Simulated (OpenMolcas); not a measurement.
# Cm⁺: CASSCF and CASPT2 terms and fine-structure levels, part 2 of 2

Aim: the low terms and levels of Cm⁺, with their order and spacing, then second-order correlation.

OpenMolcas 26.06; ANO-RCC-VTZP, DKH2, active space 9 electrons in 8 orbitals (5f 7s), orbitals: highest spin of each parity. The steps go on from the part before.

## Step 7: RASSI: spin-orbit coupling between the states

a.inp

```
&RASSI
NrOfJobIphs=3 7 93 122
1 2 3 4 5 6 7
1 2 3 4 5 6 7 8 9 10 11 12 13 14 15 16 17 18 19 20 21 22 23 24 25 26 27
28 29 30 31 32 33 34 35 36 37 38 39 40 41 42 43 44 45 46 47 48 49 50 51
52 53 54 55 56 57 58 59 60 61 62 63 64 65 66 67 68 69 70 71 72 73 74 75
76 77 78 79 80 81 82 83 84 85 86 87 88 89 90 91 92 93
1 2 3 4 5 6 7 8 9 10 11 12 13 14 15 16 17 18 19 20 21 22 23 24 25 26 27
28 29 30 31 32 33 34 35 36 37 38 39 40 41 42 43 44 45 46 47 48 49 50 51
52 53 54 55 56 57 58 59 60 61 62 63 64 65 66 67 68 69 70 71 72 73 74 75
76 77 78 79 80 81 82 83 84 85 86 87 88 89 90 91 92 93 94 95 96 97 98 99
100 101 102 103 104 105 106 107 108 109 110 111 112 113 114 115 116 117
118 119 120 121 122
IphNames
JOB001
JOB002
JOB003
EJob
SpinOrbit
DIPRint=1.0
SOCoupling=1000.0
Subsets=2
Property=9
'ANGMOM' 1 'ANGMOM' 2 'ANGMOM' 3 'MLTPL  1' 1 'MLTPL  1' 2 'MLTPL  1' 3
'AMFI' 1 'AMFI' 2 'AMFI' 3
SOProperty=3
'ANGMOM' 1 'ANGMOM' 2 'ANGMOM' 3
```

The program printed:

```text
SPIN-FREE ENERGIES:
  (Shifted by EMIN (a.u.) =     -31190.9166783314)

 SF State       Relative EMIN(au)   Rel lowest level(eV)    D:o, cm**(-1)      L_eff

     1             0.0000000000        0.0000000000              0.0000         3.0
     2             0.0000000000        0.0000000000              0.0000         3.0
     3             0.0000000000        0.0000000000              0.0000         3.0
     4             0.0000000000        0.0000000000              0.0000         3.0
     5             0.0000000000        0.0000000000              0.0000         3.0
     6             0.0000000000        0.0000000000              0.0000         3.0
     7             0.0000000000        0.0000000000              0.0000         3.0
     8             0.0163805260        0.4457368199           3595.1099         3.0
     9             0.0163805260        0.4457368199           3595.1099         3.0
    10             0.0163805260        0.4457368199           3595.1099         3.0
    11             0.0163805260        0.4457368199           3595.1099         3.0
    12             0.0163805260        0.4457368199           3595.1099         3.0
    13             0.0163805260        0.4457368199           3595.1099         3.0
    14             0.0163805260        0.4457368199           3595.1099         3.0
    15             0.0828681945        2.2549584486          18187.4664         2.0
    16             0.0828681945        2.2549584486          18187.4664         2.0
    17             0.0828681945        2.2549584486          18187.4664         2.0
    18             0.0828681945        2.2549584486          18187.4664         2.0
    19             0.0828681945        2.2549584486          18187.4664         2.0
    20             0.0930849772        2.5329712675          20429.7911         8.0
    21             0.0930849772        2.5329712675          20429.7911         8.0
    22             0.0930849772        2.5329712675          20429.7911         8.0
    23             0.0930849772        2.5329712675          20429.7911         8.0
    24             0.0930849772        2.5329712675          20429.7911         8.0
    25             0.0930849772        2.5329712675          20429.7911         8.0
    26             0.0930849772        2.5329712675          20429.7911         8.0
    27             0.0930849772        2.5329712675          20429.7911         8.0
    28             0.0930849772        2.5329712675          20429.7911         8.0
    29             0.0930849772        2.5329712675          20429.7911         8.0
    30             0.0930849772        2.5329712675          20429.7911         8.0
    31             0.0930849772        2.5329712675          20429.7911         8.0
    32             0.0930849772        2.5329712675          20429.7911         8.0
    33             0.0930849772        2.5329712675          20429.7911         8.0
    34             0.0930849772        2.5329712675          20429.7911         8.0
    35             0.0930849772        2.5329712675          20429.7911         8.0
    36             0.0930849772        2.5329712675          20429.7911         8.0
   101             0.0945685702        2.5733418897          20755.4021         2.0
   102             0.0945685702        2.5733418897          20755.4021         2.0
   103             0.0945685702        2.5733418897          20755.4021         2.0
   104             0.0945685702        2.5733418897          20755.4021         2.0
Eigenvalues of complex Hamiltonian:
   -----------------------------------
  (Shifted by EMIN (a.u.) =     -31190.9166783314)

 SO State       Relative EMIN(au)   Rel lowest level(eV)    D:o, cm**(-1)     J-value

     1            -0.0364255968        0.0000000001              0.0000         5.6
     2            -0.0364255968        0.0000000001              0.0000         2.2
     3            -0.0364255968        0.0000000000              0.0000         5.8
     4            -0.0364255968        0.0000000000              0.0000         6.2
     5            -0.0364255968        0.0000000001              0.0000         5.9
     6            -0.0364255968        0.0000000000              0.0000         6.3
     7            -0.0364255968        0.0000000001              0.0000         4.2
     8            -0.0364255968        0.0000000001              0.0000         5.2
     9            -0.0364255968        0.0000000001              0.0000         3.0
    10            -0.0364255968        0.0000000001              0.0000         5.9
    11            -0.0364255968        0.0000000001              0.0000         4.9
    12            -0.0364255968        0.0000000001              0.0000         5.9
    13            -0.0364255968        0.0000000001              0.0000         4.2
    14            -0.0364255968        0.0000000001              0.0000         5.9
    15            -0.0235418150        0.3505855623           2827.6633         4.6
    16            -0.0235418150        0.3505855623           2827.6633         4.0
    17            -0.0235418150        0.3505855624           2827.6633         3.9
    18            -0.0235418150        0.3505855624           2827.6633         4.4
    19            -0.0235418150        0.3505855623           2827.6633         4.6
    20            -0.0235418150        0.3505855624           2827.6633         2.7
    21            -0.0235418150        0.3505855623           2827.6633         4.5
    22            -0.0235418150        0.3505855623           2827.6633         5.1
    23            -0.0235418150        0.3505855623           2827.6633         5.0
    24            -0.0235418150        0.3505855623           2827.6633         4.9
    25            -0.0235418150        0.3505855623           2827.6633         3.7
    26            -0.0235418150        0.3505855623           2827.6633         4.9
    27            -0.0143714106        0.6001249783           4840.3344         4.2
    28            -0.0143714106        0.6001249783           4840.3344         4.3
    29            -0.0143714106        0.6001249783           4840.3344         3.3
    30            -0.0143714106        0.6001249783           4840.3344         4.0
    31            -0.0143714106        0.6001249783           4840.3344         3.7
    32            -0.0143714106        0.6001249782           4840.3344         5.2
    33            -0.0143714106        0.6001249782           4840.3344         4.8
    34            -0.0143714106        0.6001249783           4840.3344         4.3
    35            -0.0143714106        0.6001249783           4840.3344         4.3
    36            -0.0143714106        0.6001249783           4840.3344         4.5
    37            -0.0143714106        0.6001249782           4840.3344         5.2
    38            -0.0143714106        0.6001249782           4840.3344         4.8
    39            -0.0140659021        0.6084382878           4907.3857         4.0
    40            -0.0140659021        0.6084382878           4907.3857         3.5
    41            -0.0140659021        0.6084382878           4907.3857         3.1
Weights of the five most important spin-orbit-free states for each spin-orbit state.

 SO State  Total energy (au)           Spin-free states, spin, and weights
 -------------------------------------------------------------------------------------------------------
    1        -0.036426       4 3.5  0.1906    1 3.5  0.1640    2 3.5  0.1570    5 3.5  0.1523    3 3.5  0.1042
    2        -0.036426       6 3.5  0.4124    7 3.5  0.3284    4 3.5  0.1123   41 2.5  0.0237   43 2.5  0.0199
    3        -0.036426       2 3.5  0.2355    1 3.5  0.2286    3 3.5  0.1859    4 3.5  0.1710    5 3.5  0.0273
    4        -0.036426       1 3.5  0.3902    2 3.5  0.3876   38 2.5  0.0449    3 3.5  0.0424    4 3.5  0.0300
    5        -0.036426       3 3.5  0.2340    4 3.5  0.2009    1 3.5  0.1730    2 3.5  0.1540    5 3.5  0.0492
    6        -0.036426       1 3.5  0.3989    2 3.5  0.3932   38 2.5  0.0463    3 3.5  0.0396   39 2.5  0.0246
    7        -0.036426       6 3.5  0.2082    3 3.5  0.2052    7 3.5  0.1869    5 3.5  0.1641    2 3.5  0.0527
    8        -0.036426       3 3.5  0.2110    4 3.5  0.2104    1 3.5  0.1143    5 3.5  0.1051    2 3.5  0.1050
    9        -0.036426       6 3.5  0.3599    7 3.5  0.3217    4 3.5  0.0747    3 3.5  0.0498    5 3.5  0.0412
   10        -0.036426       5 3.5  0.2808    4 3.5  0.1791    7 3.5  0.1437    3 3.5  0.1058    2 3.5  0.0603
   11        -0.036426       3 3.5  0.2031    5 3.5  0.1962    7 3.5  0.1225    6 3.5  0.1129    4 3.5  0.1061
   12        -0.036426       5 3.5  0.3006    7 3.5  0.1793    4 3.5  0.1773    3 3.5  0.0745    6 3.5  0.0618
```

These steps: 4.2 min of run time, 1 thread of Arm Neoverse V1, shared host.

Spin-free terms, from the roots grouped by L:

| configuration | term | E (eV) |
| --- | --- | --- |
| 5f⁸ 7s | ⁸F | 0.0000 |
| 5f⁸ 7s | ⁶F(1) | 0.4457 |
| 5f⁸ 7s | ⁶D | 2.2550 |
| 5f⁸ 7s | ⁶L | 2.5330 |
| 5f⁸ 7s | ⁴D | 2.5733 |
| 5f⁸ 7s | ⁶G(1) | 2.6567 |
| 5f⁸ 7s | ⁴L | 2.8514 |
| 5f⁸ 7s | ⁴G | 2.9751 |
| 5f⁸ 7s | ⁶H | 3.0281 |
| 5f⁸ 7s | ⁴H | 3.3465 |
| 5f⁸ 7s | ⁶I | 3.4345 |
| 5f⁸ 7s | ⁶F(2) | 3.4613 |

Levels with spin-orbit coupling, from the RASSI matrices grouped by J:

```tsv
Configuration	Term	J	E (eV)	g	Leading %
5f⁸ 7s	⁸F	13/2	0.0000	1.521	88
5f⁸ 7s	⁸F	11/2	0.3506	1.504	62
5f⁸ 7s	⁶F(1)	11/2	0.6001	1.468	62
5f⁸ 7s	⁸F	9/2	0.6084	1.553	81
5f⁸ 7s	⁸F	7/2	0.7996	1.580	76
5f⁸ 7s	⁶F(1)	9/2	0.9268	1.425	84
5f⁸ 7s	⁸F	5/2	0.9797	1.673	80
5f⁸ 7s	⁸F	3/2	1.1264	1.946	83
5f⁸ 7s	⁶F(1)	7/2	1.1384	1.405	73
5f⁸ 7s	⁸F	1/2	1.2229	3.862	86
5f⁸ 7s	⁶F(1)	5/2	1.3566	1.325	78
5f⁸ 7s	⁶F(1)	3/2	1.5598	1.087	84
5f⁸ 7s	⁶F(1)	1/2	1.6942	-0.572	88
5f⁸ 7s	⁶D	9/2	2.3583	1.547	84
5f⁸ 7s	⁴D	7/2	2.6243	1.445	68
5f⁸ 7s	⁶L	21/2	2.7961	1.225	86
5f⁸ 7s	⁶L	19/2	3.0310	1.174	81
5f⁸ 7s	⁶L	17/2	3.2477	1.107	77
5f⁸ 7s	⁶H	11/2	3.2788	1.272	43
5f⁸ 7s	⁶H	13/2	3.3114	1.314	49
5f⁸ 7s	⁶G(1)	9/2	3.3535	1.177	46
5f⁸ 7s	⁴P	5/2	3.3553	1.615	48
5f⁸ 7s	⁶L	15/2	3.4518	1.038	72
5f⁸ 7s	⁶G(1)	7/2	3.4599	1.134	50
```

The table of levels holds 24 of 99 computed; the rest, higher up, is left out.

The strongest lines between these levels (CASSCF energies, vacuum wavelengths; moments from the reference wave functions; branching within the model space):

| upper | lower | type | λ (nm) | A (s-1) | branching % |
| --- | --- | --- | --- | --- | --- |
| 5f⁸ 7s ⁶H_13/2 | 5f⁸ 7s ⁸F_13/2 | M1 | 374.4 | 3.79e+01 | 95.4 |
| 5f⁸ 7s ⁶H_11/2 | 5f⁸ 7s ⁸F_13/2 | M1 | 378.1 | 6.51e+00 | 18.7 |
| 5f⁸ 7s ⁶H_11/2 | 5f⁸ 7s ⁸F_11/2 | M1 | 423.4 | 2.12e+01 | 60.8 |
| 5f⁸ 7s ⁶G_7/2(1) | 5f⁸ 7s ⁸F_9/2 | M1 | 434.8 | 1.05e+01 | 34.0 |
| 5f⁸ 7s ⁶G_9/2(1) | 5f⁸ 7s ⁸F_9/2 | M1 | 451.7 | 1.62e+01 | 61.6 |
| 5f⁸ 7s ⁶G_7/2(1) | 5f⁸ 7s ⁸F_7/2 | M1 | 466.1 | 7.20e+00 | 23.3 |
| 5f⁸ 7s ⁴P_5/2 | 5f⁸ 7s ⁸F_7/2 | M1 | 485.1 | 2.80e+01 | 58.6 |
| 5f⁸ 7s ⁴D_7/2 | 5f⁸ 7s ⁸F_9/2 | M1 | 615.1 | 1.61e+01 | 38.0 |
| 5f⁸ 7s ⁶D_9/2 | 5f⁸ 7s ⁸F_11/2 | M1 | 617.5 | 1.77e+01 | 41.2 |
| 5f⁸ 7s ⁶D_9/2 | 5f⁸ 7s ⁶F_11/2(1) | M1 | 705.2 | 2.09e+01 | 48.8 |
| 5f⁸ 7s ⁴D_7/2 | 5f⁸ 7s ⁶F_9/2(1) | M1 | 730.4 | 2.24e+01 | 52.9 |
| 5f⁸ 7s ⁶G_7/2(1) | 5f⁸ 7s ⁶D_9/2 | M1 | 1125 | 8.23e+00 | 26.6 |
| 5f⁸ 7s ⁶F_11/2(1) | 5f⁸ 7s ⁸F_13/2 | M1 | 2066 | 1.61e+00 | 98.9 |
| 5f⁸ 7s ⁶F_9/2(1) | 5f⁸ 7s ⁸F_11/2 | M1 | 2152 | 6.30e-01 | 49.7 |
| 5f⁸ 7s ⁸F_11/2 | 5f⁸ 7s ⁸F_13/2 | M1 | 3536 | 7.95e-01 | 100.0 |
| 5f⁸ 7s ⁶F_9/2(1) | 5f⁸ 7s ⁶F_11/2(1) | M1 | 3795 | 6.28e-01 | 49.5 |
| 5f⁸ 7s ⁸F_9/2 | 5f⁸ 7s ⁸F_11/2 | M1 | 4808 | 6.11e-01 | 100.0 |
| 5f⁸ 7s ⁶L_19/2 | 5f⁸ 7s ⁶L_21/2 | M1 | 5279 | 3.32e-01 | 100.0 |
| 5f⁸ 7s ⁶F_5/2(1) | 5f⁸ 7s ⁶F_7/2(1) | M1 | 5681 | 5.41e-01 | 87.7 |
| 5f⁸ 7s ⁶L_17/2 | 5f⁸ 7s ⁶L_19/2 | M1 | 5721 | 4.56e-01 | 100.0 |
| 5f⁸ 7s ⁶L_15/2 | 5f⁸ 7s ⁶L_17/2 | M1 | 6075 | 4.53e-01 | 78.1 |
| 5f⁸ 7s ⁸F_7/2 | 5f⁸ 7s ⁸F_9/2 | M1 | 6484 | 4.23e-01 | 100.0 |

No electric-quadrupole rates were computed, so the branching of forbidden lines counts M1 decays alone.

## Step 8: CASPT2: IPEA 0.25, imaginary shift 0.1 (closed shells correlated: 6s 6p)

a.inp

```
>>> COPY JOB001 $Project.JobIph
&CASPT2
Multistate=7 1 2 3 4 5 6 7
Frozen=20 19
IPEA=0.25
Imaginary=0.1
MaxIter=60
WThr=0.0 0.3 0.05
PrWF=0.5
NoMix
>>> COPY JOB002 $Project.JobIph
&CASPT2
Multistate=93 1 2 3 4 5 6 7 8 9 10 11 12 13 14 15 16 17 18 19 20 21 22
23 24 25 26 27 28 29 30 31 32 33 34 35 36 37 38 39 40 41 42 43 44 45 46
47 48 49 50 51 52 53 54 55 56 57 58 59 60 61 62 63 64 65 66 67 68 69 70
71 72 73 74 75 76 77 78 79 80 81 82 83 84 85 86 87 88 89 90 91 92 93
NoMult
Frozen=20 19
IPEA=0.25
Imaginary=0.1
MaxIter=60
WThr=0.0 0.3 0.05
PrWF=0.5
NoMix
>>> COPY JOB003 $Project.JobIph
&CASPT2
Multistate=122 1 2 3 4 5 6 7 8 9 10 11 12 13 14 15 16 17 18 19 20 21 22
23 24 25 26 27 28 29 30 31 32 33 34 35 36 37 38 39 40 41 42 43 44 45 46
47 48 49 50 51 52 53 54 55 56 57 58 59 60 61 62 63 64 65 66 67 68 69 70
71 72 73 74 75 76 77 78 79 80 81 82 83 84 85 86 87 88 89 90 91 92 93 94
95 96 97 98 99 100 101 102 103 104 105 106 107 108 109 110 111 112 113
114 115 116 117 118 119 120 121 122
NoMult
Frozen=20 19
IPEA=0.25
Imaginary=0.1
MaxIter=60
WThr=0.0 0.3 0.05
PrWF=0.5
NoMix
```

The program printed, cut to the lines that bear on the results:

```text
[...]
      Active orbitals                            1   7
[...]
      E2 (Variational):          -0.7195448216
      Total energy:          -31191.6362231531
[...]
::    CASPT2 Root  1     Total energy: -31191.63622315
::    CASPT2 Root  2     Total energy: -31191.63624779
[...]
::    CASPT2 Root 27     Total energy: -31191.54591109
::    CASPT2 Root 28     Total energy: -31191.54613004
::    CASPT2 Root 29     Total energy: -31191.54601383
::    CASPT2 Root 30     Total energy: -31191.54590935
```

This run: 4.9 min of run time, 1 thread of Arm Neoverse V1, shared host.

SS-CASPT2: lowest energy less the reference's lowest, -0.7194 hartree; reference weights 0.830 to 0.846. These are the single-state energies of the run (the lines without MS-).

Spin-free terms, from the roots grouped by L:

| configuration | term | E (eV) | spread (cm-1) |
| --- | --- | --- | --- |
| 5f⁸ 7s | ⁸F | 0.0000 | 111 |
| 5f⁸ 7s | ⁶F(1) | 0.2432 | 69 |
| 5f⁸ 7s | ⁶D | 1.819 | 67 |
| 5f⁸ 7s | ⁴D | 1.997 | 80 |
| 5f⁸ 7s | ⁶G(1) | 2.278 | 109 |
| 5f⁸ 7s | ⁴G | 2.453 | 128 |
| 5f⁸ 7s | ⁶L | 2.535 | 160 |
| 5f⁸ 7s | ⁶H | 2.709 | 116 |
| 5f⁸ 7s | ⁴L | 2.712 | 106 |
| 5f⁸ 7s | ⁶F(2) | 2.873 | 44 |
| 5f⁸ 7s | ⁴H | 2.886 | 82 |
| 5f⁸ 7s | ⁴F | 3.047 | 52 |
| 5f⁸ 7s | ⁶I | 3.047 | 190 |
| 5f⁸ 7s | ⁴I | 3.227 | 194 |
| 5f⁸ 7s | ⁴P | 3.371 | 0 |
| 5f⁸ 7s | ⁶K | 3.447 | 232 |

Levels with spin-orbit coupling, from the RASSI matrix with the averaged CASPT2 term energies on its diagonal:

```
Configuration   Term     J  E (eV)       g  Leading %
       5f⁸ 7s     ⁸F  13/2  0.0000   1.517         85
       5f⁸ 7s  ⁶F(1)  11/2   0.262   1.461         60
       5f⁸ 7s     ⁸F  11/2   0.510   1.502         61
       5f⁸ 7s     ⁸F   9/2   0.569   1.544         73
       5f⁸ 7s     ⁸F   7/2   0.723   1.523         52
       5f⁸ 7s  ⁶F(1)   9/2   0.729   1.426         79
       5f⁸ 7s     ⁸F   5/2   0.927   1.627         67
       5f⁸ 7s  ⁶F(1)   7/2   0.935   1.455         51
       5f⁸ 7s     ⁸F   3/2   1.092   1.901         76
       5f⁸ 7s  ⁶F(1)   5/2   1.136   1.361         66
       5f⁸ 7s     ⁸F   1/2   1.201   3.783         80
       5f⁸ 7s  ⁶F(1)   3/2   1.354   1.117         78
       5f⁸ 7s  ⁶F(1)   1/2   1.500  -0.520         85
       5f⁸ 7s     ⁶D   9/2   2.039   1.543         78
       5f⁸ 7s     ⁴D   7/2   2.190   1.435         67
       5f⁸ 7s     ⁴P   5/2   2.831   1.610         61
       5f⁸ 7s     ⁶L  21/2   2.838   1.224         85
       5f⁸ 7s  ⁶G(1)  11/2   2.979   1.284         42
       5f⁸ 7s     ⁶H  13/2   3.034   1.315         47
       5f⁸ 7s     ⁶L  19/2   3.047   1.176         76
       5f⁸ 7s  ⁶G(1)   9/2   3.049   1.177         41
       5f⁸ 7s  ⁶G(1)   7/2   3.128   1.309         35
       5f⁸ 7s     ⁶D   7/2   3.187   1.161         25
       5f⁸ 7s  ⁶G(1)   5/2   3.196   1.008         41
```

## Step 9: The methods side by side

A. CASSCF
B. SS-CASPT2, IPEA 0.25, imaginary shift 0.1 (closed shells correlated: 6s 6p)

Energies in eV above each method's lowest level.

| level | A | B |
| --- | --- | --- |
| 5f⁸ 7s ⁸F_13/2 | 0.0000 | 0.0000 |
| 5f⁸ 7s ⁸F_9/2 | 0.6084 | 0.569 |
| 5f⁸ 7s ⁸F_7/2 | 0.7996 | 0.723 |
| 5f⁸ 7s ⁶F_9/2(1) | 0.9268 | 0.729 |
| 5f⁸ 7s ⁸F_5/2 | 0.9797 | 0.927 |
| 5f⁸ 7s ⁸F_3/2 | 1.1264 | 1.092 |
| 5f⁸ 7s ⁶F_7/2(1) | 1.1384 | 0.935 |
| 5f⁸ 7s ⁸F_1/2 | 1.2229 | 1.201 |
| 5f⁸ 7s ⁶F_5/2(1) | 1.3566 | 1.136 |
| 5f⁸ 7s ⁶F_3/2(1) | 1.5598 | 1.354 |
| 5f⁸ 7s ⁶F_1/2(1) | 1.6942 | 1.500 |
| 5f⁸ 7s ⁶D_9/2 | 2.3583 | 2.039 |
| 5f⁸ 7s ⁴D_7/2 | 2.6243 | 2.190 |
| 5f⁸ 7s ⁶L_21/2 | 2.7961 | 2.838 |
| 5f⁸ 7s ⁶L_19/2 | 3.0310 | 3.047 |
| 5f⁸ 7s ⁶L_17/2 | 3.2477 | 3.231 |

## Step 10: What came out

The summary covers parts 1 to 2.

| quantity | value |
| --- | --- |
| method | SS-CASPT2, IPEA 0.25, imaginary shift 0.1 (closed shells correlated: 6s 6p) |
| lowest level | 5f⁸ 7s ⁸F_13/2, 85 % of that term, g = 1.517 |
| ground level listed by NIST | 8S°7/2 |
| first excited level | 5f⁸ 7s ⁶F_11/2(1) at 0.262 eV |
| spin-orbit lowering of the lowest level | 1.0472 eV |
| strongest of the lines computed, by gA (one parity, so forbidden lines), at CASSCF energies | 5f⁸ 7s ⁶H_13/2 → 5f⁸ 7s ⁸F_13/2, 374.4 nm, A = 3.79e+01 s⁻¹ |

Cost and accuracy by method:

| method | time of its own steps | time with the reference | mean absolute difference from method B (cm-1) |
| --- | --- | --- | --- |
| A. CASSCF | 4.2 min | 4.2 min | 1000 |
| B. SS-CASPT2, IPEA 0.25, imaginary shift 0.1, +6s 6p | 4.9 min | 9.1 min | 0 |

Times are of one thread on a shared host.

**Reading.** The multiplet ⁸F is inverted; its intervals divided by the larger J differ by 127 % of their mean, where Landé's rule for pure LS coupling makes them equal. Second-order correlation (method B) scales the levels of the lowest configuration above 5000 cm⁻¹ by 0.79 to 1.01. Only the configurations of the active space and the roots asked for are present. The ground level that NIST lists is not among them. The sextets, quartets, doublets rest on orbitals optimised for another spin in at least one step, which raises them against the optimised states. Not all states of the active space went into the spin-orbit step. CASPT2 does not keep the components of a term degenerate, and the means are used. High states of lower spin are left out of the spin-orbit mixing, so the order of close 5f levels may be wrong. The free ion's ground configuration, as NIST lists it, lies outside this active space, so the lowest level here need not be the ground level. Only valence configurations of the active space appear, up to the ionisation limit; * or ° marks odd parity.
